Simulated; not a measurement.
**Ge(vinyl)H3 (C₂H₆Ge): a spread of methods and bases**

How do the results and run time of Ge(vinyl)H3 (C₂H₆Ge) respond when the settings are drawn wide?

Program: an electronic-structure code, Gaussian basis. Level of theory: the settings change from run to run. These are calculated values, not measurements.

## Step 1: The geometry

An earlier PBE0-D4 in a triple-zeta def2 set relaxation fixed the geometry.

9 atoms, charge 0, spin multiplicity 1.

Atoms are counted from 1 here; the program's logs count them from 0.

Bond lengths: Ge1–C2 1.938 Å, Ge1–H7 1.538 Å, Ge1–H8 1.539 Å, Ge1–H9 1.539 Å, C2–C3 1.327 Å, C2–H4 1.088 Å, C3–H5 1.086 Å, C3–H6 1.087 Å. Angles: C2–Ge1–H7 108.5°, C2–Ge1–H8 110.7°, C2–Ge1–H9 110.5°, H7–Ge1–H8 109.6°, H7–Ge1–H9 109.6°, H8–Ge1–H9 108.0°, Ge1–C2–C3 123.1°, Ge1–C2–H4 118.1°, C3–C2–H4 118.9°, C2–C3–H5 122.0°, C2–C3–H6 121.9°, H5–C3–H6 116.1°.

Geometry (Å):

```
Ge   -0.2223    0.2739   -1.2757
C    -0.3862    0.1182    0.6491
C     0.5388   -0.4525    1.4108
H    -1.2815    0.5175    1.1209
H     1.4504   -0.8709    0.9937
H     0.4285   -0.5266    2.4893
H     1.1107   -0.3617   -1.7038
H    -0.2521    1.7510   -1.7075
H    -1.3863   -0.4489   -1.9769
```

## Step 2: rPW86-PBE/STO-3G

This run has multiplicity 3, a point charge of -1.00 e beside it, D3(BJ) dispersion.

File in.yaml:

```yaml
crystal:
  periodic: [false, false, false]
  atoms:
    - {symbol: Ge, position_ang: [-0.222332, 0.273904, -1.275711]}
    - {symbol: C, position_ang: [-0.386170, 0.118198, 0.649146]}
    - {symbol: C, position_ang: [0.538793, -0.452450, 1.410791]}
    - {symbol: H, position_ang: [-1.281524, 0.517483, 1.120899]}
    - {symbol: H, position_ang: [1.450417, -0.870937, 0.993744]}
    - {symbol: H, position_ang: [0.428460, -0.526603, 2.489302]}
    - {symbol: H, position_ang: [1.110744, -0.361687, -1.703823]}
    - {symbol: H, position_ang: [-0.252056, 1.751027, -1.707464]}
    - {symbol: H, position_ang: [-1.386322, -0.448946, -1.976894]}
basis:
  gaussian: {orbitals: STO-3G, point_charges: [{charge: -1.00, position_ang: [4.280, -0.383, -0.238]}]}
magnetization: {spin_polarized: true, initial_magnetization: 2}
hamiltonian: {xc: {name: rPW86-PBE}, dispersion: d3bj}
scf: {omitted_lower_state_checks: [starts]}
```

On the command line:

```bash
> dft run in.yaml --threads 4 --pin off --events-out ev --progress --plain --max-ram 3916MiB
```

Log:

```text
Functional definition: rPW86-PBE
  name "rPW86-PBE"
  cite "Murray, Lee & Langreth, J. Chem. Theory Comput. 5, 2754 (2009) doi:10.1021/ct900365q"
  cite "Perdew, Burke & Ernzerhof, Phys. Rev. Lett. 77, 3865 (1996) doi:10.1103/PhysRevLett.77.3865"
  parent pbe
  exchange = rpw86_x
  correlation = pbe_c
these checks for a lower state are left out or cut short: starts
400 factors; integrals over basis functions are off by at most 3.5e-5 eV
mean field evaluation 1: about -57843.1883 eV, gradient 2.2e2 eV
mean field evaluation 2: about -57653.7971 eV, gradient 9.3e1 eV
mean field evaluation 4: about -57085.0873 eV, gradient 2.4e2 eV
mean field evaluation 8: about -58028.3544 eV, gradient 1.1e1 eV
mean field evaluation 16: about -58032.5630 eV, gradient 1.5e-2 eV
mean field -58032.56296055 eV, -2132.6573529161 hartree, gradient 1.2e-5 eV, S^2 2.005060; 0 other end points of the search recorded, 0 dependent functions left out
reference -58032.56303255 eV, -2132.6573555623 hartree; 26, 24 occupied and 8, 10 virtual orbitals, 400 factors
Total energy: -58032.72009839 eV, -2132.6631276252 hartree
Checks for a lower state left out: starts
```

It took 2.4 s on 4 threads of Intel Xeon at 2.50GHz, shared host.

⟨S²⟩ 2.005.

## Step 3: r2SCANh/6-31G

This run has unrestricted orbitals.

Changes to in.yaml since step 2:

```diff
@@ -13,5 +13,6 @@
 basis:
-  gaussian: {orbitals: STO-3G, point_charges: [{charge: -1.00, position_ang: [4.280, -0.383, -0.238]}]}
-magnetization: {spin_polarized: true, initial_magnetization: 2}
-hamiltonian: {xc: {name: rPW86-PBE}, dispersion: d3bj}
+  gaussian: {orbitals: 6-31G}
+magnetization: {spin_polarized: true, initial_magnetization: 0}
+hamiltonian: {xc: {name: r2SCANh}}
 scf: {omitted_lower_state_checks: [starts]}
+output: {forces: true}
```

Same command.

Log, cut to the lines that bear on the results:

```text
Functional definition: r2SCANh
  name "r2SCANh"
  cite "Bursch, Neugebauer, Ehlert & Grimme, J. Chem. Phys. 156, 134105 (2022) doi:10.1063/5.0086040"
  cite "Furness, Kaplan, Ning, Perdew & Sun, J. Phys. Chem. Lett. 11, 8208 (2020) doi:10.1021/acs.jpclett.0c02405"
  cite "Furness, Kaplan, Ning, Perdew & Sun, J. Phys. Chem. Lett. 11, 9248 (2020) doi:10.1021/acs.jpclett.0c03077"
  parent r2scan
[...]
696 factors; integrals over basis functions are off by at most 4.0e-4 eV
[...]
mean field -58676.62420878 eV, -2156.3261672283 hartree, gradient 4.8e-5 eV, S^2 0.000000; 0 other end points of the search recorded, 0 dependent functions left out
[...]
reference -58676.62421936 eV, -2156.3261676170 hartree; 25, 25 occupied and 34, 34 virtual orbitals, 696 factors
Total energy: -58676.62421936 eV, -2156.3261676170 hartree
Atom 0 at    -0.222332     0.273904    -1.275711 Å, force    -0.096983     0.029001     0.073151 eV/Å
Atom 1 at    -0.386170     0.118198     0.649146 Å, force    -0.412822     0.268504    -0.507556 eV/Å
Atom 2 at     0.538793    -0.452450     1.410791 Å, force     0.490961    -0.298395     0.445934 eV/Å
Atom 3 at    -1.281524     0.517483     1.120899 Å, force    -0.050798     0.045549    -0.061683 eV/Å
Atom 4 at     1.450417    -0.870937     0.993744 Å, force     0.025606    -0.008656     0.015626 eV/Å
Atom 5 at     0.428460    -0.526603     2.489302 Å, force     0.032931    -0.032819     0.035052 eV/Å
Atom 6 at     1.110744    -0.361687    -1.703823 Å, force    -0.014994     0.007807     0.018199 eV/Å
Atom 7 at    -0.252056     1.751027    -1.707464 Å, force     0.004768    -0.024018    -0.007760 eV/Å
Atom 8 at    -1.386322    -0.448946    -1.976894 Å, force     0.021331     0.013026    -0.010962 eV/Å
Dipole moment:    -0.000086    -0.015709     0.134305 e Å
Checks for a lower state left out: starts
```

Run time: 3.4 s. Hardware: 4 threads of Intel Xeon at 2.50GHz, shared host.

Largest force 0.727 eV/Å, dipole 0.65 D, ⟨S²⟩ 0.000.

## Step 4: BLYP/aug-cc-pVDZ

Set apart from the defaults: multiplicity 3.

Changes to in.yaml since step 3:

```diff
@@ -13,5 +13,5 @@
 basis:
-  gaussian: {orbitals: 6-31G}
-magnetization: {spin_polarized: true, initial_magnetization: 0}
-hamiltonian: {xc: {name: r2SCANh}}
+  gaussian: {orbitals: aug-cc-pVDZ}
+magnetization: {spin_polarized: true, initial_magnetization: 2}
+hamiltonian: {xc: {name: BLYP}}
 scf: {omitted_lower_state_checks: [starts]}
```

Launched as before.

Log, cut to the lines that bear on the results:

```text
Functional definition: BLYP
  name "BLYP"
  cite "Becke, Phys. Rev. A 38, 3098 (1988) doi:10.1103/PhysRevA.38.3098"
  cite "Lee, Yang & Parr, Phys. Rev. B 37, 785 (1988) doi:10.1103/PhysRevB.37.785"
[...]
1297 factors; their error is unknown
[...]
mean field -58683.91696108 eV, -2156.5941709321 hartree, gradient 2.8e-5 eV, S^2 2.005554; 0 other end points of the search recorded, 0 dependent functions left out
[...]
reference -58683.91747097 eV, -2156.5941896703 hartree; 26, 24 occupied and 110, 112 virtual orbitals, 1297 factors
Total energy: -58683.91747097 eV, -2156.5941896703 hartree
Atom 0 at    -0.222332     0.273904    -1.275711 Å, force    -0.059307    -0.008069     0.398782 eV/Å
Atom 1 at    -0.386170     0.118198     0.649146 Å, force    -6.731427     4.209342    -5.981750 eV/Å
Atom 2 at     0.538793    -0.452450     1.410791 Å, force     6.844973    -4.237603     5.749426 eV/Å
Atom 3 at    -1.281524     0.517483     1.120899 Å, force    -0.419426     0.199944     0.010588 eV/Å
Atom 4 at     1.450417    -0.870937     0.993744 Å, force     0.380849    -0.211535     0.007794 eV/Å
Atom 5 at     0.428460    -0.526603     2.489302 Å, force     0.111700    -0.092459     0.419986 eV/Å
Atom 6 at     1.110744    -0.361687    -1.703823 Å, force     0.231660    -0.106734    -0.090698 eV/Å
Atom 7 at    -0.252056     1.751027    -1.707464 Å, force    -0.052290     0.367297    -0.227989 eV/Å
Atom 8 at    -1.386322    -0.448946    -1.976894 Å, force    -0.306733    -0.120183    -0.286140 eV/Å
Dipole moment:    -0.047372     0.017254     0.054703 e Å
Checks for a lower state left out: starts
```

Wall time 4.5 s (4 threads of Intel Xeon at 2.50GHz, shared host).

Largest force 9.940 eV/Å, dipole 0.36 D, ⟨S²⟩ 2.006.

## Step 5: B3LYP5/6-31G

Options: charge +1, multiplicity 2, atoms shaken by 0.08 Å, high accuracy.

File in.yaml:

```yaml
crystal:
  periodic: [false, false, false]
  atoms:
    - {symbol: Ge, position_ang: [-0.069196, 0.149618, -1.192963]}
    - {symbol: C, position_ang: [-0.359696, 0.018686, 0.662495]}
    - {symbol: C, position_ang: [0.460930, -0.496051, 1.379188]}
    - {symbol: H, position_ang: [-1.347169, 0.617320, 1.065060]}
    - {symbol: H, position_ang: [1.360598, -0.840787, 0.957814]}
    - {symbol: H, position_ang: [0.494763, -0.623687, 2.465473]}
    - {symbol: H, position_ang: [1.047254, -0.366572, -1.780002]}
    - {symbol: H, position_ang: [-0.349329, 1.879317, -1.689231]}
    - {symbol: H, position_ang: [-1.291347, -0.314908, -2.163940]}
basis:
  gaussian: {orbitals: 6-31G}
total_charge: 1
magnetization: {spin_polarized: true, initial_magnetization: 1}
hamiltonian: {xc: {name: B3LYP5}}
accuracy: high
```

Same command.

Log, cut to the lines that bear on the results:

```text
Functional definition: B3LYP5
  name "B3LYP5"
  cite "Stephens, Devlin, Chabalowski & Frisch, J. Phys. Chem. 98, 11623 (1994) doi:10.1021/j100096a001"
  cite "Becke, Phys. Rev. A 38, 3098 (1988) doi:10.1103/PhysRevA.38.3098"
  cite "Lee, Yang & Parr, Phys. Rev. B 37, 785 (1988) doi:10.1103/PhysRevB.37.785"
  cite "Vosko, Wilk & Nusair, Can. J. Phys. 58, 1200 (1980) doi:10.1139/p80-159"
[...]
1327 factors; integrals over basis functions are off by at most 4.8e-9 eV
[...]
mean field -58663.23201376 eV, -2155.8340131388 hartree, gradient 4.4e-8 eV, S^2 0.765770; 2 other end points of the search recorded, 0 dependent functions left out
reference -58663.23205198 eV, -2155.8340145433 hartree; 25, 24 occupied and 34, 35 virtual orbitals, 1327 factors
Total energy: -58663.23205198 eV, -2155.8340145433 hartree
```

Wall time 6 s (4 threads of Intel Xeon at 2.50GHz, shared host).

⟨S²⟩ 0.766.

## Step 6: The runs in one table

```csv
level,charge,multiplicity,geometry,functions,energy (eV),time
rPW86-PBE/STO-3G,0,3,"relaxed, point charge",34,-58032.720,2.4 s
r2SCANh/6-31G,0,1,relaxed,59,-58676.624,3.4 s
BLYP/aug-cc-pVDZ,0,3,relaxed,136,-58683.917,4.5 s
B3LYP5/6-31G,1,2,shaken,59,-58663.232,6 s
```

## Step 7: Summary of results

| quantity | value |
| --- | --- |
| runs | 4 |
| quickest | rPW86-PBE/STO-3G, 2.4 s |
| slowest | B3LYP5/6-31G, 6 s |

**Reading.** The runs differ in state or geometry as well as level, so their energies can't be set against each other. Run time spans a factor of 3, from rPW86-PBE/STO-3G to B3LYP5/6-31G. The jobs differ in tasks and options as well as level. At the PBE0-D4/def2-TZVP geometry and in the same state, runs without warnings or point charges leave forces up to 0.73 eV/Å (r2SCANh/6-31G).
